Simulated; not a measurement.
**CO on a Ti(111) slab cut from the Im-3m phase: a probe moved over the surface at fixed height**

Aim: map the energy of CO on a Ti(111) slab cut from the Im-3m phase (6 atoms of substrate and one adsorbate in a 1 × 1 cell) over two coordinates, and find its wells, ridges and stiffness.

Method: DFT PBE+D3(BJ), scalar-relativistic, plane waves, PAW.

2 further runs of the same task are left out: 2 set aside as unsound or not needed.

## 1. The starting structure

Symmetry: Im-3m, No. 229, cubic system. Conventional cell: a = 3.195 Å, b = 3.195 Å, c = 3.195 Å, α = 90.00°, β = 90.00°, γ = 90.00°. Around Ti (site symmetry m-3m) lie 8 Ti at 2.77 Å.

As a file:

```cif
data_structure
_symmetry_space_group_name_H-M 'Im-3m'
_symmetry_Int_Tables_number 229
_cell_length_a 3.1954
_cell_length_b 3.1954
_cell_length_c 3.1954
_cell_angle_alpha 90.000
_cell_angle_beta 90.000
_cell_angle_gamma 90.000
_cell_volume 32.63
loop_
_atom_site_label
_atom_site_type_symbol
_atom_site_symmetry_multiplicity
_atom_site_Wyckoff_symbol
_atom_site_fract_x
_atom_site_fract_y
_atom_site_fract_z
_atom_site_occupancy
Ti1 Ti 2 a 0.00000 0.00000 0.00000 1
```

It is the result of an earlier relaxation at this level (volume 16.31 Å³/atom; gap on the mesh: none (metal)).

## 2. Plan of the scan

Atoms count from 1 in the order of the input.

CO (O end down) is moved over the surface cell at a fixed height above a rigid substrate; the origin of the map has the adsorbate above Ti6; the height is held at 3.00 Å.

- position of O7 along the first surface vector, from above Ti6: 6 values from 0.000 to 0.833, periodic
- position of O7 along the second surface vector, from above Ti6: 6 values from 0.000 to 0.833, periodic

Nothing else is relaxed. Points are written as (first, second).

The two vectors of the plane (Å): (4.519, 0.000, 0.000); (-2.260, 3.913, 0.000).

Of the runs on the grid, 8 are shown in the steps below; the others differ only in the two coordinates.

## 3. The run at (0/6, 0/6) of the map's two axes

A dipole layer in the vacuum cancels the field that periodic copies would set up if the slab's two faces differ.

input.yaml reads:

```yaml
crystal:
  lattice:
    - [4.518955723, 0.0, 0.0]
    - [-2.2594778615, 3.9135304547, 0.0]
    - [0.0, 0.0, 23.2376940509]
  atoms:
    - { symbol: Ti, position: [0.6666666667, 0.3333333333, 0.1721341193] }
    - { symbol: Ti, position: [0.3333333333, 0.6666666667, 0.211829451] }
    - { symbol: Ti, position: [0.0, 0.0, 0.2515247828] }
    - { symbol: Ti, position: [0.6666666667, 0.3333333333, 0.2890012071] }
    - { symbol: Ti, position: [0.3333333333, 0.6666666667, 0.3194298608] }
    - { symbol: Ti, position: [0.0, 0.0, 0.3652554351] }
    - { symbol: O, position: [0.0, 0.0, 0.4943560246] }
    - { symbol: C, position: [0.0, 0.0, 0.5438445839] }
basis:
  ecutwfc: 420
kpoints:
  mp_grid: { grid: [6, 6, 1] }
hamiltonian:
  xc: pbe
  pseudopotentials: { kind: paw, paw: { folder: soft_1 } }
  dispersion: d3bj
scf:
  occupations: { method: gaussian, width: 0.1 }
output:
  forces: true
  eigenvalues: true
efield:
  axis: 3
  dipole_correction: true
  ramp_width: 0.04
```

Run with:

```sh
$ dft run input.yaml --threads 1 --pin off --max-ram 3072MiB --backend cpu --events-out ev --progress --plain --runs-dir out
```

Output, cut to the lines that bear on the results:

```text
Warning: RAYON_NUM_THREADS=1 ignored (pool sized by the plan → 1); use --threads N
[...]
Pseudopotentials: kind: paw
Pseudopotential: Ti, paw, valence charge 12, recommended cutoff 420 eV (normal), <dir>
Pseudopotential: O, paw, valence charge 6, recommended cutoff 420 eV (normal), <dir>
Pseudopotential: C, paw, valence charge 4, recommended cutoff 420 eV (normal), <dir>
Functional definition: PBE
[...]
Crystal: 8 atoms, lattice volume = 410.960 Å³
Basis set: ecut = 420 eV, 8003 PW (Γ), exchange–correlation on 64×64×320 points (8 copies of the dense FFT grid, shifted against one another)
Bands: 50, of which v1, the nominal top of the filled ones, is band 41 counted from 1 (40 counted from 0)
Symmetry: 6 space group operations
Space group: P3m1 (ITA 156), of the structure as read, at distance tolerance 7.4e-5 Å
k-points: 7 of 36 (time reversal used)
[...]
SCF iter   1: F=—  HF=-15822.868824 eV  |F-HF|=—  |Δ(HF+E_count)|=         —  Δρ=7.04e-2  dr2=1.07e2  ethr=3.10e-3  p=-0.000 e·Å  D=-3.42e-7 V/Å  ΔV_dip=0.00 eV  dr2_dipole=2.95e-2  V_vac-E_F(+/−)=8.31/8.31 eV  ⟨swp⟩=9.0  Hψ=1720  notcnv=0
[...]
SCF iter  18: F=-15811.876763 eV  HF=-15811.876763 eV  |F-HF|=8.31e-10  |Δ(HF+E_count)|=   7.55e-8  Δρ=1.08e-6  dr2=1.19e-8  ethr=1.22e-10  p=-0.017 e·Å  D=-7.31e-3 V/Å  ΔV_dip=0.17 eV  dr2_dipole=1.32e-9  V_vac-E_F(+/−)=3.63/3.46 eV  ⟨swp⟩=16.9  Hψ=1871  notcnv=0
[...]
SCF converged after 18 iterations
Free energy (F): -15811.876763 eV
[...]
E sigma→0 (E₀):  -15811.844546 eV
Entropy (-TS):   -0.064434 eV (-8.054 meV/atom)
Fermi energy:    1.307602 eV
Dipole field:    D = -0.007348 V/Å  (p = -0.016689 e·Å, saw-weighted, corrected)
Work function:   Φ+ = 3.6330 eV   Φ− = 3.4623 eV
Levels:          The Fermi level and band energies are counted from a zero that moves with the ramp; work functions are not
[...]
--- Forces (eV/Å), atoms counted from 1 ---
  atom   1  Ti     0.00000000     0.00000000     0.01218855
  atom   2  Ti     0.00000000    -0.00000000     0.46122531
  atom   3  Ti    -0.00000000     0.00000000    -0.49938107
  atom   4  Ti     0.00000000    -0.00000000    -0.02076793
  atom   5  Ti     0.00000000     0.00000000     0.01138931
  atom   6  Ti     0.00000000    -0.00000000     0.23283958
  atom   7  O      0.00000000     0.00000000     0.96597820
  atom   8  C     -0.00000000    -0.00000000    -1.16351001
[...]
--- Band table (eV; the first three rows and the last of 7) ---
[...]
```

Run time: 38 s. Hardware: 1 thread of AMD EPYC 7R43 (Zen 3), shared host; peak memory 0.58 GiB.

From the log: work function 3.63 eV (top face), 3.46 eV (bottom face); dipole along +c -0.017 e·Å per cell.

## 4. Point (0/6, 2/6) of the map's two axes

input.yaml: that of step 3 with these lines changed.

```diff
@@ -12,4 +12,4 @@
     - { symbol: Ti, position: [0.0, 0.0, 0.3652554351] }
-    - { symbol: O, position: [0.0, 0.0, 0.4943560246] }
-    - { symbol: C, position: [0.0, 0.0, 0.5438445839] }
+    - { symbol: O, position: [0.0, 0.3333333333, 0.4943560246] }
+    - { symbol: C, position: [0.0, 0.3333333333, 0.5438445839] }
 basis:
```

Run with:

```sh
$ dft run input.yaml --threads 1 --pin off --max-ram 3072MiB --backend cpu --events-out ev --progress --plain --runs-dir out
```

Output, cut to the lines that bear on the results:

```text
Warning: RAYON_NUM_THREADS=1 ignored (pool sized by the plan → 1); use --threads N
[...]
[... 5 set-up lines as earlier in the session ...]
[...]
Crystal: 8 atoms, lattice volume = 410.960 Å³
Basis set: ecut = 420 eV, 8003 PW (Γ), exchange–correlation on 64×64×320 points (8 copies of the dense FFT grid, shifted against one another)
Bands: 50, of which v1, the nominal top of the filled ones, is band 41 counted from 1 (40 counted from 0)
Symmetry: 1 space group operations
Space group: P1 (ITA 1), of the structure as read, at distance tolerance 7.4e-5 Å
k-points: 20 of 36 (time reversal used)
[...]
SCF converged after 17 iterations
Free energy (F): -15811.793722 eV
[...]
E sigma→0 (E₀):  -15811.761982 eV
Entropy (-TS):   -0.063479 eV (-7.935 meV/atom)
Fermi energy:    1.339744 eV
Dipole field:    D = -0.005039 V/Å  (p = -0.011444 e·Å, saw-weighted, corrected)
Work function:   Φ+ = 3.5811 eV   Φ− = 3.4640 eV
Levels:          The Fermi level and band energies are counted from a zero that moves with the ramp; work functions are not
[...]
--- Forces (eV/Å), atoms counted from 1 ---
  atom   1  Ti    -0.00440671    -0.00486158     0.02141192
  atom   2  Ti     0.00847080     0.00832252     0.47644182
  atom   3  Ti     0.00087894    -0.00286623    -0.45997993
  atom   4  Ti    -0.00493291    -0.00516147    -0.02274162
  atom   5  Ti     0.00795044     0.00044455    -0.00824593
  atom   6  Ti    -0.03102665     0.06003604     0.01573429
  atom   7  O      0.03043870    -0.08420667     1.29467989
  atom   8  C     -0.00735946     0.02830295    -1.31744871
[...]
--- Band table (eV; the first three rows and the last of 20) ---
[...]
```

Run time: 97 s. Hardware: 1 thread of AMD EPYC 7R43 (Zen 3), shared host; peak memory 0.71 GiB.

From the log: work function 3.58 eV (top face), 3.46 eV (bottom face); dipole along +c -0.011 e·Å per cell.

## 5. Point (2/6, 4/6) of the map's two axes

input.yaml: that of step 4 with these lines changed.

```diff
@@ -12,4 +12,4 @@
     - { symbol: Ti, position: [0.0, 0.0, 0.3652554351] }
-    - { symbol: O, position: [0.0, 0.3333333333, 0.4943560246] }
-    - { symbol: C, position: [0.0, 0.3333333333, 0.5438445839] }
+    - { symbol: O, position: [0.3333333333, 0.6666666667, 0.4943560246] }
+    - { symbol: C, position: [0.3333333333, 0.6666666667, 0.5438445839] }
 basis:
```

Run with:

```sh
$ dft run input.yaml --threads 1 --pin off --max-ram 3072MiB --backend cpu --events-out ev --progress --plain --runs-dir out
```

Output, cut to the lines that bear on the results:

```text
[...]
SCF converged after 17 iterations
Free energy (F): -15811.754452 eV
[...]
E sigma→0 (E₀):  -15811.722845 eV
Entropy (-TS):   -0.063215 eV (-7.902 meV/atom)
Fermi energy:    1.381487 eV
Dipole field:    D = -0.001689 V/Å  (p = -0.003836 e·Å, saw-weighted, corrected)
Work function:   Φ+ = 3.5007 eV   Φ− = 3.4614 eV
Levels:          The Fermi level and band energies are counted from a zero that moves with the ramp; work functions are not
[...]
--- Forces (eV/Å), atoms counted from 1 ---
  atom   1  Ti     0.00000000     0.00000000     0.02511341
  atom   2  Ti     0.00000000    -0.00000000     0.47792881
  atom   3  Ti    -0.00000000     0.00000000    -0.44009113
  atom   4  Ti     0.00000000    -0.00000000    -0.00481715
  atom   5  Ti     0.00000000    -0.00000000    -0.01263927
  atom   6  Ti    -0.00000000    -0.00000000    -0.09837283
  atom   7  O      0.00000000     0.00000000     1.44983443
  atom   8  C     -0.00000000     0.00000000    -1.39710937
[...]
--- Band table (eV; the first three rows and the last of 7) ---
[...]
```

It took 30 s on 1 thread of AMD EPYC 7R43 (Zen 3), shared host; peak memory 0.59 GiB.

This gives work function 3.50 eV (top face), 3.46 eV (bottom face).

## 6. The run at (4/6, 2/6) of the map's two axes

input.yaml: that of step 5 with these lines changed.

```diff
@@ -12,4 +12,4 @@
     - { symbol: Ti, position: [0.0, 0.0, 0.3652554351] }
-    - { symbol: O, position: [0.3333333333, 0.6666666667, 0.4943560246] }
-    - { symbol: C, position: [0.3333333333, 0.6666666667, 0.5438445839] }
+    - { symbol: O, position: [0.6666666667, 0.3333333333, 0.4943560246] }
+    - { symbol: C, position: [0.6666666667, 0.3333333333, 0.5438445839] }
 basis:
```

Run with:

```sh
$ dft run input.yaml --threads 1 --pin off --max-ram 3072MiB --backend cpu --events-out ev --progress --plain --runs-dir out
```

Output, cut to the lines that bear on the results:

```text
[...]
SCF converged after 17 iterations
Free energy (F): -15811.769409 eV
[...]
E sigma→0 (E₀):  -15811.737508 eV
Entropy (-TS):   -0.063802 eV (-7.975 meV/atom)
Fermi energy:    1.314621 eV
Dipole field:    D = -0.008005 V/Å  (p = -0.018180 e·Å, saw-weighted, corrected)
Work function:   Φ+ = 3.6503 eV   Φ− = 3.4643 eV
Levels:          The Fermi level and band energies are counted from a zero that moves with the ramp; work functions are not
[...]
--- Forces (eV/Å), atoms counted from 1 ---
  atom   1  Ti     0.00000000     0.00000000     0.02848559
  atom   2  Ti     0.00000000    -0.00000000     0.47116170
  atom   3  Ti    -0.00000000     0.00000000    -0.46453918
  atom   4  Ti     0.00000000    -0.00000000    -0.03599341
  atom   5  Ti    -0.00000000    -0.00000000    -0.00288236
  atom   6  Ti     0.00000000    -0.00000000    -0.02087365
  atom   7  O      0.00000000    -0.00000000     1.40669227
  atom   8  C     -0.00000000    -0.00000000    -1.38218026
[...]
--- Band table (eV; the first three rows and the last of 7) ---
[...]
```

Run time: 27 s. Hardware: 1 thread of AMD EPYC 7R43 (Zen 3), shared host; peak memory 0.59 GiB.

This gives work function 3.65 eV (top face), 3.46 eV (bottom face); dipole along +c -0.018 e·Å per cell.

## 7. Point (0/6, 1/6) of the map's two axes

input.yaml: that of step 6 with these lines changed.

```diff
@@ -12,4 +12,4 @@
     - { symbol: Ti, position: [0.0, 0.0, 0.3652554351] }
-    - { symbol: O, position: [0.6666666667, 0.3333333333, 0.4943560246] }
-    - { symbol: C, position: [0.6666666667, 0.3333333333, 0.5438445839] }
+    - { symbol: O, position: [0.0, 0.1666666667, 0.4943560246] }
+    - { symbol: C, position: [0.0, 0.1666666667, 0.5438445839] }
 basis:
```

Run with:

```sh
$ dft run input.yaml --threads 1 --pin off --max-ram 3072MiB --backend cpu --events-out ev --progress --plain --runs-dir out
```

Output, cut to the lines that bear on the results:

```text
Warning: RAYON_NUM_THREADS=1 ignored (pool sized by the plan → 1); use --threads N
[...]
[... 5 set-up lines as earlier in the session ...]
[...]
Crystal: 8 atoms, lattice volume = 410.960 Å³
Basis set: ecut = 420 eV, 8003 PW (Γ), exchange–correlation on 64×64×320 points (8 copies of the dense FFT grid, shifted against one another)
Bands: 50, of which v1, the nominal top of the filled ones, is band 41 counted from 1 (40 counted from 0)
[... 2 set-up lines as earlier in the session ...]
k-points: 20 of 36 (time reversal used)
[...]
SCF converged after 18 iterations
Free energy (F): -15811.847361 eV
[...]
E sigma→0 (E₀):  -15811.815411 eV
Entropy (-TS):   -0.063900 eV (-7.988 meV/atom)
Fermi energy:    1.318740 eV
Dipole field:    D = -0.006560 V/Å  (p = -0.014899 e·Å, saw-weighted, corrected)
Work function:   Φ+ = 3.6152 eV   Φ− = 3.4628 eV
Levels:          The Fermi level and band energies are counted from a zero that moves with the ramp; work functions are not
[...]
--- Forces (eV/Å), atoms counted from 1 ---
  atom   1  Ti     0.00006575    -0.00605023     0.01432121
  atom   2  Ti     0.00245340     0.00446181     0.46991137
  atom   3  Ti    -0.00127287     0.00292876    -0.48174330
  atom   4  Ti    -0.00160352    -0.00184302    -0.02086011
  atom   5  Ti     0.00912749    -0.00961846     0.00027273
  atom   6  Ti    -0.04071413     0.07127124     0.15387485
  atom   7  O      0.04301236    -0.08612003     1.07668659
  atom   8  C     -0.01106172     0.02496188    -1.21256454
[...]
--- Band table (eV; the first three rows and the last of 20) ---
[...]
```

It took 97 s on 1 thread of AMD EPYC 7R43 (Zen 3), shared host; peak memory 0.69 GiB.

This gives work function 3.62 eV (top face), 3.46 eV (bottom face); dipole along +c -0.015 e·Å per cell.

## 8. Grid point (0/6, 3/6) of the map's two axes

input.yaml: that of step 7 with these lines changed.

```diff
@@ -12,4 +12,4 @@
     - { symbol: Ti, position: [0.0, 0.0, 0.3652554351] }
-    - { symbol: O, position: [0.0, 0.1666666667, 0.4943560246] }
-    - { symbol: C, position: [0.0, 0.1666666667, 0.5438445839] }
+    - { symbol: O, position: [0.0, 0.5, 0.4943560246] }
+    - { symbol: C, position: [0.0, 0.5, 0.5438445839] }
 basis:
```

Run with:

```sh
$ dft run input.yaml --threads 1 --pin off --max-ram 3072MiB --backend cpu --events-out ev --progress --plain --runs-dir out
```

Output, cut to the lines that bear on the results:

```text
[...]
SCF converged after 17 iterations
Free energy (F): -15811.769842 eV
[...]
E sigma→0 (E₀):  -15811.738075 eV
Entropy (-TS):   -0.063533 eV (-7.942 meV/atom)
Fermi energy:    1.347735 eV
Dipole field:    D = -0.004634 V/Å  (p = -0.010525 e·Å, saw-weighted, corrected)
Work function:   Φ+ = 3.5712 eV   Φ− = 3.4635 eV
Levels:          The Fermi level and band energies are counted from a zero that moves with the ramp; work functions are not
[...]
--- Forces (eV/Å), atoms counted from 1 ---
  atom   1  Ti    -0.00566173    -0.00326880     0.02554059
  atom   2  Ti     0.01237032     0.00714201     0.47602949
  atom   3  Ti    -0.00152709    -0.00088166    -0.45397681
  atom   4  Ti    -0.00801989    -0.00463029    -0.02378363
  atom   5  Ti     0.00653607     0.00377360    -0.00734649
  atom   6  Ti     0.00474084     0.00273712    -0.04261618
  atom   7  O     -0.01650085    -0.00952677     1.39528070
  atom   8  C      0.00807221     0.00466049    -1.36931972
[...]
--- Band table (eV; the first three rows and the last of 13) ---
[...]
```

It took 57 s on 1 thread of AMD EPYC 7R43 (Zen 3), shared host; peak memory 0.64 GiB.

From the log: work function 3.57 eV (top face), 3.46 eV (bottom face); dipole along +c -0.011 e·Å per cell.

## 9. A run with other settings

input.yaml: that of step 8 with these lines changed.

```diff
@@ -18,2 +18,3 @@
   mp_grid: { grid: [6, 6, 1] }
+  KSPACING: 400
 hamiltonian:
@@ -24,2 +25,3 @@
   occupations: { method: gaussian, width: 0.1 }
+  max_iter: 75
 output:
```

Run with:

```sh
$ dft run input.yaml --threads 1 --pin off --max-ram 3072MiB --backend cpu --events-out ev --progress --plain --runs-dir out
```

Output:

```text
Error: YAML parse error: error: line 19 column 3: unknown field `KSPACING`, expected one of mp_grid, list, band_path, initial_grid, further_shifts
  --> <input>:19:3
   |
17 | kpoints:
18 |   mp_grid: { grid: [6, 6, 1] }
19 |   KSPACING: 400
   |   ^ unknown field `KSPACING`, expected one of mp_grid, list, band_path, initial_grid, further_shifts
20 | hamiltonian:
21 |   xc: pbe
   |
```

It took 0.06 s on 1 thread of AMD EPYC 7R43 (Zen 3), shared host; peak memory 0.028 GiB.

## 10. Why it ended so

Nothing was computed: the input was turned down at the start. Its message: «line 19 column 3: unknown field `KSPACING`, expected one of mp_grid, list, band_path, initial_grid, further_shifts»

The suspect setting: kpoints.KSPACING is 400. The input holds a keyword that this program doesn't have at that place; such names come from other codes or other sections.

What to do: delete kpoints.KSPACING.

## 11. The run at (1/6, 2/6) of the map's two axes

input.yaml: that of step 8 with these lines changed.

```diff
@@ -12,4 +12,4 @@
     - { symbol: Ti, position: [0.0, 0.0, 0.3652554351] }
-    - { symbol: O, position: [0.0, 0.5, 0.4943560246] }
-    - { symbol: C, position: [0.0, 0.5, 0.5438445839] }
+    - { symbol: O, position: [0.1666666667, 0.3333333333, 0.4943560246] }
+    - { symbol: C, position: [0.1666666667, 0.3333333333, 0.5438445839] }
 basis:
```

Run with:

```sh
$ dft run input.yaml --threads 1 --pin off --max-ram 3072MiB --backend cpu --events-out ev --progress --plain --runs-dir out
```

Output, cut to the lines that bear on the results:

```text
Warning: RAYON_NUM_THREADS=1 ignored (pool sized by the plan → 1); use --threads N
[...]
[... 5 set-up lines as earlier in the session ...]
[...]
Crystal: 8 atoms, lattice volume = 410.960 Å³
Basis set: ecut = 420 eV, 8003 PW (Γ), exchange–correlation on 64×64×320 points (8 copies of the dense FFT grid, shifted against one another)
Bands: 50, of which v1, the nominal top of the filled ones, is band 41 counted from 1 (40 counted from 0)
Symmetry: 2 space group operations
Space group: Cm (ITA 8), of the structure as read, at distance tolerance 7.4e-5 Å
k-points: 13 of 36 (time reversal used)
[...]
SCF converged after 17 iterations
Free energy (F): -15811.803780 eV
[...]
E sigma→0 (E₀):  -15811.772069 eV
Entropy (-TS):   -0.063422 eV (-7.928 meV/atom)
Fermi energy:    1.345225 eV
Dipole field:    D = -0.004504 V/Å  (p = -0.010228 e·Å, saw-weighted, corrected)
Work function:   Φ+ = 3.5669 eV   Φ− = 3.4622 eV
Levels:          The Fermi level and band energies are counted from a zero that moves with the ramp; work functions are not
[...]
--- Forces (eV/Å), atoms counted from 1 ---
  atom   1  Ti    -0.00000000    -0.00855249     0.01795437
  atom   2  Ti     0.00000000     0.01315608     0.47822169
  atom   3  Ti    -0.00000000    -0.00270265    -0.45824022
  atom   4  Ti     0.00000000    -0.00738009    -0.01735757
  atom   5  Ti    -0.00000000    -0.00134942    -0.01008138
  atom   6  Ti     0.00000000     0.08252974     0.03389259
  atom   7  O      0.00000000    -0.11339896     1.24689291
  atom   8  C     -0.00000000     0.03768863    -1.29148637
[...]
--- Band table (eV; the first three rows and the last of 13) ---
[...]
```

Run time: 55 s. Hardware: 1 thread of AMD EPYC 7R43 (Zen 3), shared host; peak memory 0.65 GiB.

This gives work function 3.57 eV (top face), 3.46 eV (bottom face); dipole along +c -0.010 e·Å per cell.

(Continued in part 2 of 2.)
